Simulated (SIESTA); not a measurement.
TaS:

```
CELL_PARAMETERS angstrom
3.28089 0.00000 0.00000
-1.64044 2.84133 0.00000
0.00000 0.00000 3.33271
ATOMIC_POSITIONS crystal
Ta 0.66667 0.33333 0.00000
S 0.00000 0.00000 0.50000
```

The cell comes from a database or a generator and needn't be the stable form of this composition.

Program: SIESTA 5.4.2. Alike in all runs: cell as given; k mesh 9 × 9 × 8; smearing fermi-dirac 0.05 eV; grid cutoff 800 Ry; energy shift 0.003 Ry.

Question: Order these runs on this cell by their pressure, lowest first.
A. level PBE; potentials or basis PseudoDojo 0.4 standard (PBE files, fully relativistic), DZP (energy shift 0.003 Ry; two zetas on semicore shells); spin non-collinear, zero start, SOC
B. level PBE; potentials or basis PseudoDojo 0.4 standard (PBE files), DZP (energy shift 0.003 Ry; two zetas on semicore shells); spin off
C. level PBE+U; potentials or basis PseudoDojo 0.4 standard (PBE files), DZP (energy shift 0.003 Ry; two zetas on semicore shells); spin off; U Ta d U = 4 eV; hubbard projector method 1; U from the first cycle yes; broadening (eV) 0.1 eV; window from (eV) -25 eV; window to (eV) 10 eV

Answer: A (-2.9 GPa), B (1.0 GPa), C (3.2 GPa).

Caveats: short orbitals over semicore shells can move pressures by several GPa; the basis of atomic orbitals isn't converged, which shifts pressures, moduli and gaps; U without spin polarisation on a metal has little footing (some runs).

Run times: 3 timed runs behind this (inputs of 2 atoms) took 38 s to 2.4 min of wall time each, on one thread of Intel Xeon 6975P-C (Granite Rapids). Among them: PBE band structure, 38 s; PBE band structure with spin-orbit coupling, 1.9 min. Launch command of the longest: `siesta TaS.fdf > TaS.out 2>&1`. The times give a sense of scale, and aren't a controlled comparison. The hosts were shared with other jobs.
